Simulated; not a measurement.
Program: an electronic-structure code.

Input file:

```yaml
crystal:
  lattice:
    - [0.0, 0.0, 11.248593]
    - [5.812832, -5.62476, 5.624297]
    - [5.812832, 5.62476, 5.624297]
  atoms:
    - { symbol: Cs, position: [0.26997726, 0.24879479, 0.25204496] }
    - { symbol: Cs, position: [0.75348122, 0.2503998, 0.25064261] }
    - { symbol: Pb, position: [0.26233602, 0.74430613, 0.24708066] }
    - { symbol: Pb, position: [0.24804594, 0.26303673, 0.7468759] }
    - { symbol: Cl, position: [0.49343262, 0.30257231, 0.70954657] }
    - { symbol: Cl, position: [0.00748562, 0.51266375, 0.97576894] }
    - { symbol: Cl, position: [0.00971096, 0.99697647, 0.50996515] }
    - { symbol: Cl, position: [0.70842343, -0.00868492, -0.01325771] }
    - { symbol: Cl, position: [0.29505757, 0.02379714, 0.00685469] }
    - { symbol: Cl, position: [0.4682485, 0.67980265, 0.33576793] }
    - { symbol: Cs, position: [0.76343237, 0.74243049, 0.74612329] }
    - { symbol: Pb, position: [0.7605522, 0.24663423, 0.75056923] }
    - { symbol: Pb, position: [0.75029737, 0.75370818, 0.25400692] }
    - { symbol: Cl, position: [-0.01343274, 0.82147722, 0.18697904] }
    - { symbol: Cl, position: [0.48497515, 2.928e-05, 0.53388761] }
    - { symbol: Cl, position: [0.49217158, 0.50968923, -0.0107649] }
    - { symbol: Cl, position: [0.18398947, 0.51064738, 0.53570892] }
    - { symbol: Cl, position: [0.79611124, 0.5047781, 0.485982] }
    - { symbol: Cl, position: [-0.0365821, 0.17989624, 0.8478985] }
basis:
  ecutwfc: 420.0
kpoints:
  mp_grid: { grid: [1, 1, 1] }
hamiltonian:
  xc: pbesol
scf:
  occupations: { method: fermi_dirac, width: 0.05 }
  lower_state_search: "off"
  max_iter: 96
md:
  timestep: 2
  n_steps: 25
  ensemble: nvt_langevin
  temperature: 2400.0
  initial_velocities: maxwell_boltzmann
  seed: 666195
  friction: 0.005
  pressure: 1.0
```

Launched with:

```bash
$ dft run input.yaml --threads 1 --pin off --max-ram 3072MiB --backend cpu --events-out ev --progress --plain --runs-dir out
```

Does this input run?

The program refused the input.

```
Error: invalid value for `md.pressure`: only applies to ensemble: npt_langevin — drop it or switch ensemble
```

Run time: the PBEsol dynamics run behind this (19 atoms in its input) lasted 0.03 s of wall time on one thread of Arm Neoverse V1. The host was shared, and the program was a development build.
